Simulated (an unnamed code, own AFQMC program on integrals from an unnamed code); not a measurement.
# YCNH₆O+ (doublet): quantum Monte Carlo beside coupled cluster as a vertical ion, def2-TZVP

How near does AFQMC come to the top of the ladder for YCNH₆O+ (doublet)?

Program: unnamed code, Gaussian basis, and an in-house AFQMC program on its integrals; all values are calculated. Level of theory: def2-TZVP, frozen cores. These are calculated values, not measurements.

The runs, in order: PBE (unrestricted); CCSD(T) on UHF; CCSD(T) on UHF; r2SCAN (unrestricted); PBE0 (unrestricted); B3LYP (unrestricted); wB97M-V (unrestricted); B2PLYP (unrestricted); MP2 on UHF; Phaseless AFQMC, CISD trial on UHF.

1 further run of the same task is left out (it didn't finish).

## Step 1: The geometry

The geometry is that of the parent species, a PBE0/def2-SVP stationary point (not a proven minimum); the ion is not relaxed. No spin-orbit coupling is included. Elements past krypton take def2 core potentials.

10 atoms, charge 1, spin multiplicity 2.

Atoms are counted from 1 here; the program's logs count them from 0.

Bond lengths: C1–Y2 2.383 Å, C1–H5 1.106 Å, C1–H6 1.110 Å, C1–H7 1.110 Å, Y2–N3 2.142 Å, Y2–O4 2.021 Å, N3–H8 1.020 Å, N3–H9 1.021 Å, O4–H10 0.956 Å. Angles: Y2–C1–H5 116.0°, Y2–C1–H6 111.8°, Y2–C1–H7 111.8°, H5–C1–H6 105.8°, H5–C1–H7 105.8°, H6–C1–H7 104.8°, C1–Y2–N3 116.9°, C1–Y2–O4 122.5°, N3–Y2–O4 120.6°, Y2–N3–H8 128.7°, Y2–N3–H9 125.9°, H8–N3–H9 105.5°, Y2–O4–H10 179.5°.

## Step 2: PBE (unrestricted)

Contents of in.yaml:

```yaml
crystal:
  periodic: [false, false, false]
  atoms:
    - {symbol: C, position_ang: [-1.414359, 0.660903, 1.134316]}
    - {symbol: Y, position_ang: [0.258385, -0.457637, -0.142087]}
    - {symbol: N, position_ang: [1.482454, 0.757154, -1.413141]}
    - {symbol: O, position_ang: [0.521740, -2.460155, -0.068902]}
    - {symbol: H, position_ang: [-2.026800, 0.021972, 1.797961]}
    - {symbol: H, position_ang: [-0.979315, 1.445373, 1.787368]}
    - {symbol: H, position_ang: [-2.135373, 1.200018, 0.485695]}
    - {symbol: H, position_ang: [2.238100, 0.469190, -2.034563]}
    - {symbol: H, position_ang: [1.415468, 1.770970, -1.517021]}
    - {symbol: H, position_ang: [0.639710, -3.407798, -0.029606]}
basis:
  gaussian: {orbitals: def2-TZVP}
total_charge: 1
magnetization: {spin_polarized: true, initial_magnetization: 1}
hamiltonian: {xc: {name: PBE}}
output: {orbitals: {seedname: orbitals}}
```

Command:

```sh
$ dft run in.yaml --threads 1 --pin off --events-out ev --progress --plain --max-ram 8192MiB --backend cpu
```

Standard output:

```text
Functional definition: PBE
  name "PBE"
  cite "Perdew, Burke & Ernzerhof, Phys. Rev. Lett. 77, 3865 (1996) doi:10.1103/PhysRevLett.77.3865"
  parent pbe
  parameter kappa = 0.804
  parameter beta = 0.06672455060314922
  exchange = pbe_x(kappa = kappa, mu = beta*pi^2/3)
  correlation = pbe_c(beta = beta)
1086 factors; their error is unknown
mean field evaluation 1: about -5665.8695 eV, gradient 1.0e2 eV
mean field evaluation 2: about -5330.0624 eV, gradient 2.2e2 eV
mean field evaluation 4: about -5686.0486 eV, gradient 6.2e1 eV
mean field evaluation 8: about -5704.5260 eV, gradient 1.3e1 eV
mean field evaluation 16: about -5705.5501 eV, gradient 5.7e0 eV
mean field evaluation 32: about -5705.7440 eV, gradient 4.7e-2 eV
mean field -5705.74761387 eV, -209.6823573150 hartree, gradient 4.7e-5 eV, S^2 0.754672; 3 other end points of the search recorded, 0 dependent functions left out
reference -5705.74767760 eV, -209.6823596572 hartree; 19, 18 occupied and 150, 151 virtual orbitals, 1086 factors
Total energy: -5705.74767760 eV, -209.6823596572 hartree
```

It took 17 s on 1 thread of AMD EPYC 7R13 (Zen 3), shared host; peak memory 3.9 GiB.

From the report: ⟨S²⟩ of the determinant 0.755 (pure doublet: 0.75).

## Step 3: CCSD(T) on UHF

Changes to in.yaml since step 2:

```diff
@@ -17,3 +17,2 @@
 magnetization: {spin_polarized: true, initial_magnetization: 1}
-hamiltonian: {xc: {name: PBE}}
-output: {orbitals: {seedname: orbitals}}
+correlation: {method: ccsd_t, electrons: outside_noble_gas, hamiltonian_folder: ham}
```

Command:

```sh
$ dft run in.yaml --threads 1 --pin off --events-out ev --progress --plain --max-ram 24576MiB --backend cuda --devices 0, --max-vram 18GiB
```

Standard output:

```text
Functional definition: HF
  name "HF"
  cite "Fock, Z. Phys. 61, 126 (1930) doi:10.1007/BF01340294"
  parent pbe
  exchange = exact_x
  correlation = 0
1252 factors; integrals over basis functions are off by at most 1.5e-3 eV
mean field evaluation 1: about -5659.4010 eV, gradient 5.9e1 eV
mean field evaluation 2: about -5659.4055 eV, gradient 5.9e1 eV
mean field evaluation 4: about -5672.2085 eV, gradient 4.2e0 eV
mean field evaluation 8: about -5672.3441 eV, gradient 3.0e-1 eV
mean field evaluation 16: about -5670.8810 eV, gradient 4.4e0 eV
mean field evaluation 32: about -5672.3457 eV, gradient 1.4e-1 eV
mean field evaluation 64: about -5665.1325 eV, gradient 4.2e0 eV
mean field evaluation 96: about -5669.5946 eV, gradient 5.7e0 eV
mean field evaluation 128: about -5670.3338 eV, gradient 3.5e-3 eV
mean field evaluation 160: about -5668.0439 eV, gradient 2.6e-3 eV
mean field evaluation 192: about -5668.0745 eV, gradient 4.4e-2 eV
mean field evaluation 224: about -5668.1112 eV, gradient 3.4e-2 eV
mean field evaluation 256: about -5670.5242 eV, gradient 1.3e-2 eV
mean field evaluation 288: about -5669.9498 eV, gradient 1.0e-1 eV
mean field evaluation 320: about -5669.8543 eV, gradient 4.0e-3 eV
mean field evaluation 352: about -5664.8201 eV, gradient 4.3e-1 eV
mean field evaluation 384: about -5668.0439 eV, gradient 2.7e-2 eV
mean field evaluation 416: about -5668.0822 eV, gradient 6.4e-3 eV
mean field evaluation 448: about -5670.3341 eV, gradient 1.5e-2 eV
mean field evaluation 480: about -5666.6889 eV, gradient 2.9e1 eV
mean field evaluation 512: about -5665.5451 eV, gradient 2.6e0 eV
mean field evaluation 544: about -5668.8833 eV, gradient 9.1e-3 eV
mean field evaluation 576: about -5669.7926 eV, gradient 2.1e0 eV
mean field evaluation 608: about -5670.3305 eV, gradient 5.9e-2 eV
mean field -5672.34619036 eV, -208.4548776415 hartree, gradient 3.0e-6 eV, S^2 0.757359; 8 other end points of the search recorded, 0 dependent functions left out
determinant -5672.34619036 eV, -208.4548776415 hartree, with singles and doubles -5691.27579823 eV, -209.1505278996 hartree
determinant -5672.20723569 eV, -208.4497711516 hartree, with singles and doubles -5690.82947796 eV, -209.1341259323 hartree
determinant -5670.52430753 eV, -208.3879246824 hartree, with singles and doubles -5688.92203010 eV, -209.0640285162 hartree
determinant -5670.52405962 eV, -208.3879155717 hartree, with singles and doubles -5688.97371621 eV, -209.0659279457 hartree
determinant -5670.33382871 eV, -208.3809247147 hartree, with singles and doubles -5688.75704690 eV, -209.0579654954 hartree
determinant -5669.95025467 eV, -208.3668286287 hartree, with singles and doubles -5687.70449742 eV, -209.0192850155 hartree
determinant -5669.85432282 eV, -208.3633031984 hartree, with singles and doubles -5687.64866859 eV, -209.0172333439 hartree
determinant -5668.88329471 eV, -208.3276185735 hartree, with singles and doubles -5686.65060364 eV, -208.9805551336 hartree
determinant -5672.34619036 eV, -208.4548776415 hartree, with singles and doubles -5691.18114499 eV, -209.1470494572 hartree
determinant -5672.20723569 eV, -208.4497711516 hartree, with singles and doubles -5690.73143743 eV, -209.1305230091 hartree
7 core orbitals not correlated: weight in the atoms' cores, before any rotation towards them, 0.823 or more for the frozen orbitals, at most 0.163 for the correlated occupied ones
reference -5672.34619036 eV, -208.4548776415 hartree; 12, 11 occupied and 150, 151 virtual orbitals, 1252 factors
second order -18.08833186 eV of doubles, -0.00000000 eV of singles
cycle   1  -18.83495617 eV  change   -1.5e-6 eV  update   5.8e-6
perturbative correction -0.66920513 eV, -0.0245928351 hartree
Total energy: -5691.85035167 eV, -209.1716423492 hartree
```

Run time: 25 s. Hardware: 1 × NVIDIA H100 80GB HBM3 with 1 thread of AMD EPYC 7R13 (Zen 3), shared host; peak host memory 3.9 GiB.

From the report: ⟨S²⟩ of the determinant 0.757 (pure doublet: 0.75); correlation -19.5042 eV; T1 0.016; largest double amplitude 0.03.

This run also writes the integrals to the folder ham.

## Step 4: CCSD(T) on UHF

Changes to in.yaml since step 3:

```diff
@@ -14,5 +14,5 @@
 basis:
-  gaussian: {orbitals: def2-TZVP}
+  gaussian: {orbitals: def2-TZVPP}
 total_charge: 1
 magnetization: {spin_polarized: true, initial_magnetization: 1}
-correlation: {method: ccsd_t, electrons: outside_noble_gas, hamiltonian_folder: ham}
+correlation: {method: ccsd_t, electrons: outside_noble_gas}
```

Launched as before.

Standard output:

```text
Functional definition: HF
  name "HF"
  cite "Fock, Z. Phys. 61, 126 (1930) doi:10.1007/BF01340294"
  parent pbe
  exchange = exact_x
  correlation = 0
1419 factors; integrals over basis functions are off by at most 1.0e-3 eV
mean field evaluation 1: about -5659.5517 eV, gradient 5.9e1 eV
mean field evaluation 2: about -5659.5607 eV, gradient 5.9e1 eV
mean field evaluation 4: about -5672.3920 eV, gradient 4.2e0 eV
mean field evaluation 8: about -5672.5292 eV, gradient 3.1e-1 eV
mean field evaluation 16: about -5671.0571 eV, gradient 4.4e0 eV
mean field evaluation 32: about -5667.6441 eV, gradient 5.6e0 eV
mean field evaluation 64: about -5664.7242 eV, gradient 3.7e0 eV
mean field evaluation 96: about -5670.0644 eV, gradient 1.3e-1 eV
mean field evaluation 128: about -5670.5042 eV, gradient 4.5e-1 eV
mean field evaluation 160: about -5668.2080 eV, gradient 5.6e-2 eV
mean field evaluation 192: about -5668.2453 eV, gradient 2.3e-3 eV
mean field evaluation 224: about -5670.6505 eV, gradient 1.2e0 eV
mean field evaluation 256: about -5670.1218 eV, gradient 3.0e-1 eV
mean field evaluation 288: about -5670.0270 eV, gradient 7.3e-3 eV
mean field evaluation 320: about -5672.3901 eV, gradient 6.8e-4 eV
mean field evaluation 352: about -5668.2584 eV, gradient 5.7e-1 eV
mean field evaluation 384: about -5668.2389 eV, gradient 3.9e-3 eV
mean field evaluation 416: about -5670.5123 eV, gradient 5.9e-4 eV
mean field evaluation 448: about -5665.7018 eV, gradient 2.6e0 eV
mean field evaluation 480: about -5670.7024 eV, gradient 1.0e-2 eV
mean field evaluation 512: about -5669.0606 eV, gradient 5.5e-3 eV
mean field evaluation 544: about -5670.5048 eV, gradient 1.1e-1 eV
mean field -5672.53121347 eV, -208.4616771152 hartree, gradient 5.6e-6 eV, S^2 0.757461; 9 other end points of the search recorded, 0 dependent functions left out
determinant -5672.53121347 eV, -208.4616771152 hartree, with singles and doubles -5691.97554773 eV, -209.1762432196 hartree
determinant -5672.39013658 eV, -208.4564926353 hartree, with singles and doubles -5691.53591760 eV, -209.1600871100 hartree
determinant -5670.70255202 eV, -208.3944750466 hartree, with singles and doubles -5689.62743222 eV, -209.0899515660 hartree
determinant -5670.70199418 eV, -208.3944545463 hartree, with singles and doubles -5689.69886730 eV, -209.0925767567 hartree
determinant -5670.51228515 eV, -208.3874828679 hartree, with singles and doubles -5689.46579950 eV, -209.0840116731 hartree
determinant -5670.12281349 eV, -208.3731700486 hartree, with singles and doubles -5688.38141098 eV, -209.0441611302 hartree
determinant -5670.06291804 eV, -208.3709689313 hartree, with singles and doubles -5688.37194461 eV, -209.0438132473 hartree
determinant -5670.02704510 eV, -208.3696506252 hartree, with singles and doubles -5688.32665694 eV, -209.0421489564 hartree
determinant -5669.06058205 eV, -208.3341337631 hartree, with singles and doubles -5687.34656845 eV, -209.0061313686 hartree
determinant -5672.53121347 eV, -208.4616771152 hartree, with singles and doubles -5691.80638010 eV, -209.1700264239 hartree
determinant -5672.39013658 eV, -208.4564926353 hartree, with singles and doubles -5691.35526908 eV, -209.1534483995 hartree
7 core orbitals not correlated: weight in the atoms' cores, before any rotation towards them, 0.820 or more for the frozen orbitals, at most 0.165 for the correlated occupied ones
reference -5672.53121347 eV, -208.4616771152 hartree; 12, 11 occupied and 214, 215 virtual orbitals, 1419 factors
second order -18.59087140 eV of doubles, -0.00000000 eV of singles
cycle   1  -19.27516836 eV  change   -1.7e-6 eV  update   5.7e-6
perturbative correction -0.71307441 eV, -0.0262050013 hartree
Total energy: -5692.51945624 eV, -209.1962314884 hartree
```

It took 31 s on 1 × NVIDIA H100 80GB HBM3 with 1 thread of AMD EPYC 7R13 (Zen 3), shared host; peak host memory 3.9 GiB.

From the report: ⟨S²⟩ of the determinant 0.757 (pure doublet: 0.75); correlation -19.9882 eV; T1 0.016; largest double amplitude 0.02.

## Step 5: r2SCAN (unrestricted)

Changes to in.yaml since step 4:

```diff
@@ -14,5 +14,5 @@
 basis:
-  gaussian: {orbitals: def2-TZVPP}
+  gaussian: {orbitals: def2-TZVP}
 total_charge: 1
 magnetization: {spin_polarized: true, initial_magnetization: 1}
-correlation: {method: ccsd_t, electrons: outside_noble_gas}
+hamiltonian: {xc: {name: r2SCAN}}
```

Command:

```sh
$ dft run in.yaml --threads 1 --pin off --events-out ev --progress --plain --max-ram 8192MiB --backend cpu
```

Standard output:

```text
Functional definition: r2SCAN
  name "r2SCAN"
  cite "Furness, Kaplan, Ning, Perdew & Sun, J. Phys. Chem. Lett. 11, 8208 (2020) doi:10.1021/acs.jpclett.0c02405"
  cite "Furness, Kaplan, Ning, Perdew & Sun, J. Phys. Chem. Lett. 11, 9248 (2020) doi:10.1021/acs.jpclett.0c03077"
  parent r2scan
  parameter k0 = 0.174
  parameter k1 = 0.065
  parameter a1 = 4.9479
  exchange = r2scan_x(k0 = k0, k1 = k1, a1 = a1)
  correlation = r2scan_c
1086 factors; their error is unknown
mean field evaluation 1: about -5675.1112 eV, gradient 9.6e1 eV
mean field evaluation 2: about -5394.1268 eV, gradient 2.1e2 eV
mean field evaluation 4: about -5701.2678 eV, gradient 3.8e1 eV
mean field evaluation 8: about -5708.4010 eV, gradient 9.5e0 eV
mean field evaluation 16: about -5708.9955 eV, gradient 3.3e0 eV
mean field evaluation 32: about -5709.0508 eV, gradient 1.2e-1 eV
mean field -5709.05657258 eV, -209.8039593049 hartree, gradient 4.4e-5 eV, S^2 0.759525; 5 other end points of the search recorded, 0 dependent functions left out
reference -5709.05659719 eV, -209.8039602093 hartree; 19, 18 occupied and 150, 151 virtual orbitals, 1086 factors
Total energy: -5709.05659719 eV, -209.8039602093 hartree
```

Run time: 39 s. Hardware: 1 thread of AMD EPYC 7R13 (Zen 3), shared host; peak memory 3.9 GiB.

From the report: ⟨S²⟩ of the determinant 0.760 (pure doublet: 0.75).

(Part 1 of 2 ends here.)
